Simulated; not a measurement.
# BiPbIO2: the cell at several levels of theory, part 2 of 3

Plane waves. The steps go on from the part before.

### 3 Relaxing with r2SCAN+rVV10

The cell of step 2 is the starting point.

File input.yaml:

```yaml
crystal:
  lattice:
    - [-2.0189449185, 2.0189449185, 6.8209872361]
    - [2.0189449185, -2.0189449185, 6.8209872361]
    - [2.0189449185, 2.0189449185, -6.8209872361]
  atoms:
    - { symbol: Bi, position: [0.3359297404, 0.3359297404, 0.0] }
    - { symbol: Pb, position: [0.6588505107, 0.6588505107, 0.0] }
    - { symbol: I, position: [0.9920414824, 0.9920414824, 0.0] }
    - { symbol: O, position: [0.7565886333, 0.2565886333, 0.5] }
    - { symbol: O, position: [0.2565886333, 0.7565886333, 0.5] }
kpoints:
  mp_grid: { grid: [8, 8, 8] }
hamiltonian:
  xc: r2scan
  dispersion: rvv10
scf:
  occupations: { method: fermi_dirac, width: 0.02 }
relax:
  f_tol: 0.005
  cell: {}
```

Started as:

```
$ dft run input.yaml --threads 4 --pin off --max-ram 5529MiB --backend cpu --events-out ev --progress --plain --runs-dir out
```

The log of the run:

```text
Warning: RAYON_NUM_THREADS=4 ignored (pool sized by the plan → 4); use --threads N
basis.fft_grid_basis auto: the FFT boxes are laid along the combinations [[1, 0, 1], [0, 1, 1], [0, 0, 1]] of the cell's own vectors, 4.038, 4.038 and 7.394 Å long. The dense box has 36×36×64 points. Along the cell's own vectors, as sized, it would have 64×64×64, 3.16 times as many. Of the 8 symmetry operations that the crystal satisfies within crystal.symmetry.tolerance (time reversal apart; of a slab, those that keep its plane) the dense box along the cell's own vectors carries 8, and the one as laid loses 6 of those. basis.fft_grid_basis: typed keeps the cell's own vectors: state it where this run's energies or levels are differenced outside the engine with another run's, or held beside a run that keeps those vectors.
Engine: dft, x86_64-unknown-linux-gnu
Pseudopotentials: kind: paw
Pseudopotential: Bi, paw, valence charge 15, recommended cutoff 500 eV (meta_gga), Bi.paw
Pseudopotential: Pb, paw, valence charge 14, recommended cutoff 500 eV (meta_gga), Pb.paw
Pseudopotential: I, paw, valence charge 17, recommended cutoff 500 eV (meta_gga), I.paw
Pseudopotential: O, paw, valence charge 6, recommended cutoff 500 eV (meta_gga), O.paw
Functional definition: r2SCAN+rVV10
  parameter k0 = 0.174
  parameter k1 = 0.065
  parameter a1 = 4.9479
  exchange = r2scan_x(k0 = k0, k1 = k1, a1 = a1)
  correlation = r2scan_c + rvv10(11.95, 0.0093)
Crystal: 5 atoms, lattice volume = 111.213 Å³
Basis set: ecut = 500 eV, 2825 PW (Γ), FFT grids on a1+a3, a2+a3, a3, exchange–correlation on 144×144×256 points (64 copies of the dense FFT grid, shifted against one another)
Bands: 35, of which v1, the nominal top of the filled ones, is band 29 counted from 1 (28 counted from 0)
Symmetry: 8 space group operations
Space group: I4mm (ITA 107), of the structure as read, at distance tolerance 4.8e-5 Å
k-points: 59 of 512 (time reversal used)
Non-local potential: Bi, projectors of the file, l = 0: 2, l = 1: 2, l = 2: 2, l = 3: 2
Non-local potential: Pb, projectors of the file, l = 0: 2, l = 1: 2, l = 2: 2, l = 3: 2
Non-local potential: I, projectors of the file, l = 0: 2, l = 1: 2, l = 2: 2, l = 3: 2
Non-local potential: O, projectors of the file, l = 0: 2, l = 1: 2, l = 2: 1
PAW form: soft (Blöchl's): semilocal exchange-correlation on the pseudo side does not see the compensation charge
rVV10 density: all electrons in the spheres
PAW frozen core: Bi, regenerated for the run's functional (the file was generated under x = pbe(κ = 0.804, μ = 0.2195149727645171), c = pbe(β = 0.06672455060314922))
PAW frozen core: Pb, regenerated for the run's functional (the file was generated under x = pbe(κ = 0.804, μ = 0.2195149727645171), c = pbe(β = 0.06672455060314922))
PAW frozen core: I, regenerated for the run's functional (the file was generated under x = pbe(κ = 0.804, μ = 0.2195149727645171), c = pbe(β = 0.06672455060314922))
PAW frozen core: O, regenerated for the run's functional (the file was generated under x = pbe(κ = 0.804, μ = 0.2195149727645171), c = pbe(β = 0.06672455060314922))
PAW one-centre angular grid: Bi, 590 points (default); XC on 160 Gauss nodes
PAW one-centre angular grid: Pb, 590 points (default); XC on 160 Gauss nodes
PAW one-centre angular grid: I, 590 points (default); XC on 160 Gauss nodes
PAW one-centre angular grid: O, 302 points (default); XC on 160 Gauss nodes
Initial density: superposition of atomic densities (neutral atoms: chi_scale 0, normalization atom), corrected by the library's trained network
Initial wavefunctions: pseudopotential atomic-orbital guess
Functional: x = r2scan, c = r2scan + rvv10(b = 11.95, C = 0.0093); τ floored in thin density (d = 2e-4 eV/Å³)
SCF iter   1: F=—  HF=-32988.715552 eV  |F-HF|=—  |Δ(HF+E_count)|=         —  Δρ=6.07e-3  dr2=3.97e-2  dr2_τ=9.38e-2  ethr=1.77e-3  ⟨swp⟩=8.6  Hψ=10303  notcnv=0
preconditioner: auto → Resta (q_TF=auto, 2.448 Å⁻¹)  ε∞=3.1  [insulator: Δε(μ)=2.101 eV  Ē_g=16.851 eV  σ=0.020 eV  W_gap=1.00  n_scr=32 (ndim 8)  ℏωp=24.4 eV  f_vac=0.007  D(μ)=0.00/eV (n_scr^D=0)  ε∞_Penn≈3.1]
SCF iter   2: F=—  HF=-32988.777866 eV  |F-HF|=—  |Δ(HF+E_count)|=   6.23e-2  Δρ=3.49e-3  dr2=6.81e-3  dr2_τ=9.78e-4  ethr=6.85e-5  ⟨swp⟩=3.0  Hψ=4144  notcnv=0  defer=100
SCF iter   3: F=—  HF=-32988.778255 eV  |F-HF|=—  |Δ(HF+E_count)|=   3.90e-4  Δρ=1.05e-3  dr2=1.24e-3  dr2_τ=1.28e-4  ethr=1.17e-5  ⟨swp⟩=2.0  Hψ=3217  notcnv=0  defer=41
automatic band count: iteration 3 solves 34 bands in place of 35: the levels show a gap, and the empty bands left out lie too high to hold charge; the band table lists the bands solved (type scf.n_extra_bands for more)
SCF iter   4: F=—  HF=-32988.778331 eV  |F-HF|=—  |Δ(HF+E_count)|=   7.53e-5  Δρ=4.51e-4  dr2=1.88e-4  dr2_τ=2.24e-5  ethr=2.15e-6  ⟨swp⟩=2.0  Hψ=3215  notcnv=0  defer=41
SCF iter   5: F=—  HF=-32988.778322 eV  |F-HF|=—  |Δ(HF+E_count)|=   8.81e-6  Δρ=1.03e-4  dr2=1.20e-5  dr2_τ=1.06e-6  ethr=3.24e-7  ⟨swp⟩=2.0  Hψ=3140  notcnv=0  defer=41
SCF iter   6: F=—  HF=-32988.778242 eV  |F-HF|=—  |Δ(HF+E_count)|=   7.96e-5  Δρ=2.37e-5  dr2=6.07e-7  dr2_τ=3.66e-8  ethr=2.06e-8  ⟨swp⟩=2.0  Hψ=3335  notcnv=0  defer=41
SCF iter   7: F=-32988.778243 eV  HF=-32988.778243 eV  |F-HF|=1.82e-8  |Δ(HF+E_count)|=   3.62e-7  Δρ=7.24e-6  dr2=7.11e-8  dr2_τ=2.72e-9  ethr=1.72e-10  ⟨swp⟩=5.6  Hψ=8817  notcnv=0
SCF 1 converged in 7 iterations: F = -32988.778243 eV  dr2 = 7.11e-8
relax step   1: F+E_penalty+E_count = -32988.77824262 eV  Δ(F+E_penalty+E_count) = +0.000e0 eV  max|allowed force component| = 4.322e-1 eV/Å  Δτ_max = 0.0000 Å  P = -1.335 GPa  Ω = 111.213 Å³  (7 SCF iters, dr2 threshold 1.00e-7 eV, accepted)
Crystal: 5 atoms, lattice volume = 110.081 Å³
Basis set: ecut = 500 eV, 2809 PW (Γ), FFT grids on a1+a3, a2+a3, a3, exchange–correlation on 144×144×256 points (64 copies of the dense FFT grid, shifted against one another)
rVV10 density: all electrons in the spheres
Initial density: handed on by an earlier stage of this run
Initial wavefunctions: those handed on with the density
iter 1 solved again at ethr=2.68e-5 eV; its pass at ethr=3.10e-3 eV (dr2=1.56e-2 eV) is discarded
SCF iter   1: F=—  HF=-32988.652061 eV  |F-HF|=—  |Δ(HF+E_count)|=         —  Δρ=4.35e-3  dr2=1.57e-2  dr2_τ=1.25e-1  ethr=2.68e-5  ⟨swp⟩=2.5  Hψ=10969  notcnv=0
automatic band count: iteration 1 solves 33 bands in place of 35: the levels show a gap, and the empty bands left out lie too high to hold charge; the band table lists the bands solved (type scf.n_extra_bands for more)
preconditioner: auto → Resta (q_TF=auto, 2.452 Å⁻¹)  ε∞=3.3  [insulator: Δε(μ)=2.093 eV  Ē_g=16.341 eV  σ=0.020 eV  W_gap=1.00  n_scr=32 (ndim 8)  ℏωp=24.5 eV  f_vac=0.006  D(μ)=0.00/eV (n_scr^D=0)  ε∞_Penn≈3.3]
SCF iter   2: F=—  HF=-32988.775800 eV  |F-HF|=—  |Δ(HF+E_count)|=   1.24e-1  Δρ=1.83e-3  dr2=7.48e-3  dr2_τ=1.40e-4  ethr=2.68e-5  ⟨swp⟩=3.1  Hψ=4217  notcnv=0
SCF iter   3: F=—  HF=-32988.774801 eV  |F-HF|=—  |Δ(HF+E_count)|=   9.99e-4  Δρ=1.15e-3  dr2=1.67e-3  dr2_τ=7.64e-5  ethr=1.29e-5  ⟨swp⟩=2.4  Hψ=2569  notcnv=0
SCF iter   4: F=—  HF=-32988.774951 eV  |F-HF|=—  |Δ(HF+E_count)|=   1.50e-4  Δρ=5.37e-4  dr2=2.28e-4  dr2_τ=3.27e-5  ethr=2.88e-6  ⟨swp⟩=2.1  Hψ=3307  notcnv=0
SCF iter   5: F=—  HF=-32988.774833 eV  |F-HF|=—  |Δ(HF+E_count)|=   1.19e-4  Δρ=2.11e-4  dr2=6.69e-5  dr2_τ=3.63e-6  ethr=3.93e-7  ⟨swp⟩=2.0  Hψ=3066  notcnv=0
SCF iter   6: F=—  HF=-32988.774830 eV  |F-HF|=—  |Δ(HF+E_count)|=   2.99e-6  Δρ=4.90e-5  dr2=3.21e-6  dr2_τ=9.46e-8  ethr=1.15e-7  ⟨swp⟩=2.3  Hψ=2822  notcnv=0
SCF iter   7: F=-32988.774830 eV  HF=-32988.774830 eV  |F-HF|=8.73e-9  |Δ(HF+E_count)|=   1.74e-7  Δρ=9.63e-6  dr2=1.19e-7  dr2_τ=3.06e-9  ethr=8.62e-10  ⟨swp⟩=4.0  Hψ=9360  notcnv=0
SCF 2 converged in 7 iterations: F = -32988.774830 eV  dr2 = 1.19e-7
relax step   2: F+E_penalty+E_count = -32988.77482974 eV  Δ(F+E_penalty+E_count) = +3.413e-3 eV  max|allowed force component| = 5.110e-1 eV/Å  Δτ_max = 0.0467 Å  P = +1.179 GPa  Ω = 110.081 Å³  energy of the carried Pulay correction = +3.077e-4 eV  (7 SCF iters, dr2 threshold 5.00e-7 eV, rejected (line search))
Crystal: 5 atoms, lattice volume = 110.325 Å³
rVV10 density: all electrons in the spheres
iter 1 solved again at ethr=1.07e-5 eV; its pass at ethr=3.10e-3 eV (dr2=6.22e-3 eV) is discarded
SCF iter   1: F=—  HF=-32988.755059 eV  |F-HF|=—  |Δ(HF+E_count)|=         —  Δρ=2.65e-3  dr2=5.93e-3  dr2_τ=4.81e-2  ethr=1.07e-5  ⟨swp⟩=2.4  Hψ=10445  notcnv=0
automatic band count: iteration 1 solves 33 bands in place of 35: the levels show a gap, and the empty bands left out lie too high to hold charge; the band table lists the bands solved (type scf.n_extra_bands for more)
preconditioner: auto → Resta (q_TF=auto, 2.451 Å⁻¹)  ε∞=3.3  [insulator: Δε(μ)=2.146 eV  Ē_g=16.264 eV  σ=0.020 eV  W_gap=1.00  n_scr=32 (ndim 8)  ℏωp=24.5 eV  f_vac=0.007  D(μ)=0.00/eV (n_scr^D=0)  ε∞_Penn≈3.3]
SCF iter   2: F=—  HF=-32988.790176 eV  |F-HF|=—  |Δ(HF+E_count)|=   3.51e-2  Δρ=1.14e-3  dr2=1.96e-3  dr2_τ=5.23e-5  ethr=1.02e-5  ⟨swp⟩=3.1  Hψ=4178  notcnv=0
SCF iter   3: F=—  HF=-32988.789955 eV  |F-HF|=—  |Δ(HF+E_count)|=   2.21e-4  Δρ=6.08e-4  dr2=4.44e-4  dr2_τ=2.13e-5  ethr=3.38e-6  ⟨swp⟩=2.3  Hψ=2736  notcnv=0
SCF iter   4: F=—  HF=-32988.789996 eV  |F-HF|=—  |Δ(HF+E_count)|=   4.14e-5  Δρ=1.91e-4  dr2=3.55e-5  dr2_τ=1.58e-6  ethr=7.66e-7  ⟨swp⟩=2.1  Hψ=2586  notcnv=0
SCF iter   5: F=—  HF=-32988.789997 eV  |F-HF|=—  |Δ(HF+E_count)|=   5.11e-7  Δρ=8.38e-5  dr2=6.40e-6  dr2_τ=7.09e-7  ethr=6.11e-8  ⟨swp⟩=2.0  Hψ=3114  notcnv=0
SCF iter   6: F=—  HF=-32988.789996 eV  |F-HF|=—  |Δ(HF+E_count)|=   7.02e-7  Δρ=3.06e-5  dr2=1.46e-6  dr2_τ=7.84e-8  ethr=1.10e-8  ⟨swp⟩=2.0  Hψ=3066  notcnv=0
SCF iter   7: F=—  HF=-32988.789920 eV  |F-HF|=—  |Δ(HF+E_count)|=   7.63e-5  Δρ=9.16e-6  dr2=1.05e-7  dr2_τ=2.67e-9  ethr=2.52e-9  ⟨swp⟩=2.3  Hψ=3071  notcnv=0
SCF iter   8: F=—  HF=-32988.789920 eV  |F-HF|=—  |Δ(HF+E_count)|=   1.15e-9  Δρ=2.12e-6  dr2=6.70e-9  dr2_τ=1.10e-10  ethr=1.80e-10  ⟨swp⟩=2.0  Hψ=3299  notcnv=0
SCF iter   9: F=—  HF=-32988.789920 eV  |F-HF|=—  |Δ(HF+E_count)|=  2.55e-10  Δρ=4.18e-7  dr2=2.03e-10  dr2_τ=5.72e-12  ethr=1.16e-11  ⟨swp⟩=2.0  Hψ=3337  notcnv=0
SCF iter  10: F=-32988.789920 eV  HF=-32988.789920 eV  |F-HF|=1.46e-11  |Δ(HF+E_count)|=  1.46e-11  Δρ=1.03e-7  dr2=1.33e-11  dr2_τ=5.87e-13  ethr=1.00e-12  ⟨swp⟩=5.3  Hψ=8665  notcnv=0
SCF 3 converged in 10 iterations: F = -32988.789920 eV  dr2 = 1.33e-11
relax step   3: F+E_penalty+E_count = -32988.78991963 eV  Δ(F+E_penalty+E_count) = -1.168e-2 eV  max|allowed force component| = 1.767e-2 eV/Å  Δτ_max = 0.0179 Å  P = -0.012 GPa  Ω = 110.325 Å³  energy of the carried Pulay correction = +2.410e-4 eV  (10 SCF iters, accepted)
Crystal: 5 atoms, lattice volume = 110.375 Å³
rVV10 density: all electrons in the spheres
iter 1 solved again at ethr=2.65e-8 eV; its pass at ethr=3.10e-3 eV (dr2=1.54e-5 eV) is discarded
SCF iter   1: F=—  HF=-32988.789833 eV  |F-HF|=—  |Δ(HF+E_count)|=         —  Δρ=1.15e-4  dr2=1.41e-5  dr2_τ=1.44e-4  ethr=2.65e-8  ⟨swp⟩=3.0  Hψ=12149  notcnv=0
automatic band count: iteration 1 solves 33 bands in place of 35: the levels show a gap, and the empty bands left out lie too high to hold charge; the band table lists the bands solved (type scf.n_extra_bands for more)
preconditioner: auto → Resta (q_TF=auto, 2.451 Å⁻¹)  ε∞=3.3  [insulator: Δε(μ)=2.132 eV  Ē_g=16.265 eV  σ=0.020 eV  W_gap=1.00  n_scr=32 (ndim 8)  ℏωp=24.5 eV  f_vac=0.007  D(μ)=0.00/eV (n_scr^D=0)  ε∞_Penn≈3.3]
SCF iter   2: F=—  HF=-32988.789990 eV  |F-HF|=—  |Δ(HF+E_count)|=   1.57e-4  Δρ=5.54e-5  dr2=7.54e-6  dr2_τ=1.40e-7  ethr=2.43e-8  ⟨swp⟩=2.1  Hψ=3368  notcnv=0
SCF iter   3: F=—  HF=-32988.789990 eV  |F-HF|=—  |Δ(HF+E_count)|=   5.18e-7  Δρ=3.61e-5  dr2=1.21e-6  dr2_τ=9.07e-8  ethr=1.30e-8  ⟨swp⟩=2.0  Hψ=2302  notcnv=0
SCF iter   4: F=—  HF=-32988.789990 eV  |F-HF|=—  |Δ(HF+E_count)|=   3.31e-7  Δρ=2.03e-5  dr2=3.42e-7  dr2_τ=4.46e-8  ethr=2.08e-9  ⟨swp⟩=2.0  Hψ=3068  notcnv=0
SCF iter   5: F=—  HF=-32988.789990 eV  |F-HF|=—  |Δ(HF+E_count)|=   4.12e-8  Δρ=8.39e-6  dr2=1.04e-7  dr2_τ=4.99e-9  ethr=5.89e-10  ⟨swp⟩=2.0  Hψ=3063  notcnv=0
SCF iter   6: F=-32988.789990 eV  HF=-32988.789990 eV  |F-HF|=3.34e-9  |Δ(HF+E_count)|=   5.17e-9  Δρ=2.06e-6  dr2=7.83e-9  dr2_τ=1.01e-10  ethr=3.37e-11  ⟨swp⟩=3.7  Hψ=8390  notcnv=0
SCF 4 converged in 6 iterations: F = -32988.789990 eV  dr2 = 7.83e-9
relax step   4: F+E_penalty+E_count = -32988.78999020 eV  Δ(F+E_penalty+E_count) = -7.057e-5 eV  max|allowed force component| = 3.001e-3 eV/Å  Δτ_max = 0.0013 Å  P = +0.021 GPa  Ω = 110.375 Å³  energy of the carried Pulay correction = +2.273e-4 eV  (6 SCF iters, dr2 threshold 1.95e-8 eV, accepted)
rVV10 density: all electrons in the spheres
Initial wavefunctions: pseudopotential atomic-orbital guess (no wavefunctions were taken with the density)
iter 1 solved again at ethr=7.60e-8 eV; its pass at ethr=3.10e-3 eV (dr2=4.41e-5 eV) is discarded
SCF iter   1: F=—  HF=-32988.789824 eV  |F-HF|=—  |Δ(HF+E_count)|=         —  Δρ=3.32e-5  dr2=6.07e-8  dr2_τ=1.87e-7  ethr=7.60e-8  ⟨swp⟩=3.9  Hψ=16625  notcnv=0
preconditioner: auto → Resta (q_TF=auto, 2.451 Å⁻¹)  ε∞=3.1  [insulator: Δε(μ)=2.132 eV  Ē_g=16.915 eV  σ=0.020 eV  W_gap=1.00  n_scr=32 (ndim 8)  ℏωp=24.5 eV  f_vac=0.007  D(μ)=0.00/eV (n_scr^D=0)  ε∞_Penn≈3.1]
SCF iter   2: F=—  HF=-32988.789752 eV  |F-HF|=—  |Δ(HF+E_count)|=   7.21e-5  Δρ=1.70e-5  dr2=1.92e-8  dr2_τ=1.27e-7  ethr=1.05e-10  ⟨swp⟩=2.9  Hψ=4228  notcnv=0
SCF iter   3: F=—  HF=-32988.789752 eV  |F-HF|=—  |Δ(HF+E_count)|=   7.40e-7  Δρ=4.97e-6  dr2=1.05e-8  dr2_τ=7.88e-9  ethr=3.31e-11  ⟨swp⟩=2.0  Hψ=3186  notcnv=0
SCF iter   4: F=—  HF=-32988.789752 eV  |F-HF|=—  |Δ(HF+E_count)|=   4.09e-8  Δρ=5.57e-7  dr2=3.38e-10  dr2_τ=3.08e-11  ethr=1.82e-11  ⟨swp⟩=2.0  Hψ=2607  notcnv=0
SCF iter   5: F=-32988.789752 eV  HF=-32988.789752 eV  |F-HF|=2.18e-11  |Δ(HF+E_count)|=  2.18e-11  Δρ=2.21e-7  dr2=4.11e-11  dr2_τ=7.81e-12  ethr=1.00e-12  ⟨swp⟩=4.0  Hψ=10013  notcnv=0
SCF 5 converged in 5 iterations: F = -32988.789752 eV  dr2 = 4.11e-11
relax step   5: F+E_penalty+E_count = -32988.78975229 eV  Δ(F+E_penalty+E_count) = +2.379e-4 eV  max|allowed force component| = 3.046e-3 eV/Å  Δτ_max = 0.0000 Å  P = +0.023 GPa  Ω = 110.375 Å³  stress off target by 4.76e-2 GPa  SCF on the basis re-selected at this cell (its energy is not comparable with the rows above)  (5 SCF iters)
basis re-selected at this cell: Δ(F+E_penalty+E_count) = +2.379e-4 eV, ΔP = +0.001 GPa vs the last step (what re-selecting the basis moved, of the pressure what is left beyond the Pulay correction that the steps carried, after the strain that the cell walked since its last selection, with what the two solves' SCF thresholds leave and, on support functions, any second-order correction that the steps lacked; it is no measure of the basis error at this ecutwfc). This SCF's stress stands 4.76e-2 GPa from its target on what of the cell is left free (relax.cell.stress_tol is 5.00e-2 GPa) and its largest allowed force component is 3.05e-3 eV/Å (relax.f_tol is 5.00e-3 eV/Å): within both
SCF converged after 5 iterations
Free energy (F): -32988.789752 eV
Harris-Foulkes:  -32988.789752 eV  (|F-HF|=2.18e-11)
Internal energy: -32988.789752 eV  (E = F + TS)
E sigma→0 (E₀):  -32988.789752 eV
Fermi energy:    9.472913 eV
--- Per-component energies (eV) ---
  E_band       = -519.500980
  E_kinetic    = 1127.945345
  E_local      = -5090.738481  (includes V_loc(G=0)·N_el)
  E_nonlocal   = 921.554969
  E_hartree    = 2134.785831
  E_xc         = -609.216197
  E_vxc        = -652.369426  (∫ρ·V_xc dr)
  E_paw        = -26279.367197  (= ΣΔE_a)
  E_vpaw       = -1137.936706  (= ΣTr[D̂ρ^β])
  E_aug_tail   = 0.001295  (compensation charges beyond the density's cutoff)
  E_vtau       = 42.470310  (kinetic-family band-sum trace: ∫τ·v_τ [+ j·A + Jᵃ·Aᵃ] dr)
  E_ewald      = -5195.605538
  E_core_change = 1.850221  (= ΣΔE_core)
  E_smearing   = -0.000000  (= −TS)
  E_closure    = -0.000000  (closes the sum)
  Σ components = -32988.789752   (vs F -32988.789752, Δ=0.00e0)
--- Forces (eV/Å), atoms counted from 1 ---
  atom   1  Bi     0.00000000     0.00000000     0.00025815
  atom   2  Pb    -0.00000000     0.00000000    -0.00304607
  atom   3  I     -0.00000000     0.00000000    -0.00061745
  atom   4  O      0.00000000     0.00000000     0.00170206
  atom   5  O     -0.00000000     0.00000000     0.00170206
  max |Σ_I F_I| component: 1.24e-6 eV/Å
--- Stress (GPa, compression-positive) ---
        0.010179       0.000000      -0.000000
        0.000000       0.010179       0.000000
       -0.000000      -0.000000       0.047603
  P = ⅓ Tr σ = 0.0227 GPa (0.227 kbar)
--- Relaxed structure (4 steps of the walk, 3 accepted, 1 SCFs on fresh bases) ---
  F+E_penalty+E_count = -32988.78975229 eV   max|allowed force component| = 3.046e-3 eV/Å   (the final SCF, on the basis selected at the relaxed cell)
  cell:  # Å, volume = 110.3754 Å³
    - [-2.0083571559064737, 2.0083571559064737, 6.841171436578152]
    - [2.0083571559064737, -2.0083571559064737, 6.841171436578152]
    - [2.0083571559064737, 2.0083571559064737, -6.841171436578152]
  atoms:
    - { symbol: Bi, position: [0.3345210852527573, 0.3345210852527573, 2.47431834446573e-34] }
    - { symbol: Pb, position: [0.66019253688898, 0.66019253688898, 1.5089157938171463e-34] }
    - { symbol: I, position: [0.9920292890610566, 0.9920292890610566, 4.341243515164389e-34] }
    - { symbol: O, position: [0.7566280444486031, 0.25662804444860315, 0.5] }
    - { symbol: O, position: [0.25662804444860315, 0.7566280444486031, 0.5] }
```

Run time: 42 s. Hardware: 4 threads of Intel Xeon 6975P-C (Granite Rapids), shared host; peak memory 0.94 GiB.

The path of the relaxation:

| step | energy change (meV/atom) | largest force (eV/Å) | pressure (GPa) | volume (Å³/atom) |
| --- | --- | --- | --- | --- |
| 1 | 0.0 | 0.4322 | -1.33 | 22.243 |
| 2* | 0.7 | 0.5110 | 1.18 | 22.016 |
| 3 | -2.3 | 0.0177 | -0.01 | 22.065 |
| 4 | -2.3 | 0.0030 | 0.02 | 22.075 |
| 5 | -2.3 | 0.0030 | 0.02 | 22.075 |

A star marks a trial step that the optimiser took back.

The table lists every geometry solved, with passes on a fresh basis, whose energies don't compare exactly with the rows above.

```
                       before   after   change
                a (Å)   4.038   4.017  -0.52 %
                c (Å)  13.642  13.682  +0.30 %
     volume (Å³/atom)  22.243  22.075  -0.75 %
shortest distance (Å)   2.291   2.274  -0.75 %
          space group    I4mm    I4mm     same
```

(Continued in part 3 of 3.)
